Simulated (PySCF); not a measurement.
# Bromine: the same states on changed settings

An exercise on one series of results from a longer session: the logs are not shown, and one member is left open.

The numbers are computed with PySCF 2.14.0 (unrestricted determinants in a Gaussian basis, no spin-orbit coupling in the energies), except any that are marked as measured or tabulated.

**The system**

```
Element                                   : bromine (Z = 35)
Basis                                     : aug-cc-pVDZ-PP with ECP10MDF (5s4p3d, 32 functions)
Hamiltonian                               : scalar relativity through the core potential
State 1                                   : Br: [Ar] 3d10 4s2 4p5, 2P determinant
State 2                                   : Br⁺: [Ar] 3d10 4s2 4p4, high-spin 3P determinant
Methods                                   : UHF, B3LYP, r2SCAN, MP2, CCSD(T)
Core shells frozen in the correlated runs : valence: 3s2 3p6 3d10 (for Br)
```

Outer shells as boxes (Hund's rule):

Br [Ar] 3d10 4s2 4p5
```
[Ar] core
3d [↑↓][↑↓][↑↓][↑↓][↑↓]
4s [↑↓]
4p [↑↓][↑↓][↑ ]
```

Br+ [Ar] 3d10 4s2 4p4
```
[Ar] core
3d [↑↓][↑↓][↑↓][↑↓][↑↓]
4s [↑↓]
4p [↑↓][↑ ][↑ ]
```

The sound run (aug-cc-pVDZ-PP with ECP10, scalar relativity through the core potential, symmetry-adapted start, fine grid, valence correlation) gave:

```csv
species,method,energy (hartree)
Br,UHF,-415.47480
Br,B3LYP,-416.86194
Br,r2SCAN,-416.67026
Br,MP2 (valence),-415.57377
Br,CCSD(T) (valence),-415.59042
Br⁺,UHF,-415.07975
Br⁺,B3LYP,-416.42458
Br⁺,r2SCAN,-416.23450
Br⁺,MP2 (valence),-415.15450
Br⁺,CCSD(T) (valence),-415.17139
```

The runs were made by one driver on top of PySCF. The scripts below sum up each run's settings (the driver also hands on starting orbitals that pick excited configurations, and frozen orbitals as a list rather than a count), and the logs come from the driver's own runs.

Set-up of the first run:

It was started by

```console
$ OMP_NUM_THREADS=1 python atomrun2.py TASK.json OUT
```

input.py

```python
from pyscf import gto, scf, dft, mp, cc
import basis_set_exchange as bse
txt = bse.get_basis("aug-cc-pVDZ-PP", elements=["Br"], fmt="nwchem", header=False)
cut = txt.index("\nECP")
mol = gto.M(atom="Br 0 0 0", charge=0, spin=1, symmetry="D2h",
            basis=gto.basis.parse(txt[:cut]),
            ecp={"Br": gto.basis.parse_ecp(txt[cut:])})
mf = scf.UHF(mol)
mf.irrep_nelec = {'Ag': (4, 4), 'B1g': (1, 1), 'B2g': (1, 1), 'B3g': (1, 1), 'B1u': (2, 2), 'B2u': (2, 2), 'B3u': (2, 1)}
mf.init_guess = "atom"
mf.max_cycle = 50
mf.level_shift = 0.5
mf.conv_check = False  # no last unshifted cycle
mf.kernel()
```

Among the steps run: Changed run, Br: the ladder of methods; Changed run, Br⁺: the ladder of methods.

One table of the session follows, with a row left open; its other results are not shown here.

Ionisation energy of Br:

```
 method  sound run (eV)
    UHF          10.750
  B3LYP          11.901
 r2SCAN               ?
    MP2          11.409
SCS-MP2          11.384
   CCSD          11.384
CCSD(T)          11.402
```

Estimate the missing values for r2SCAN.

**Answer.** sound run (eV): 11.858. In the column «sound run (eV)» it lies between MP2 (11.409) and B3LYP (11.901).

To keep in mind: A level shift leaves the converged SCF energy unchanged but raises the virtual orbital energies, which shrinks MP2 if it is not removed, as here.

Timing: 20 of the runs behind this (PySCF) took 0.01 to 1.1 s of wall time each (median 0.18 s), on one thread of Arm Neoverse V2. The hosts were shared with other jobs, which can slow a run. Work shared with other runs, such as the integrals, isn't counted.
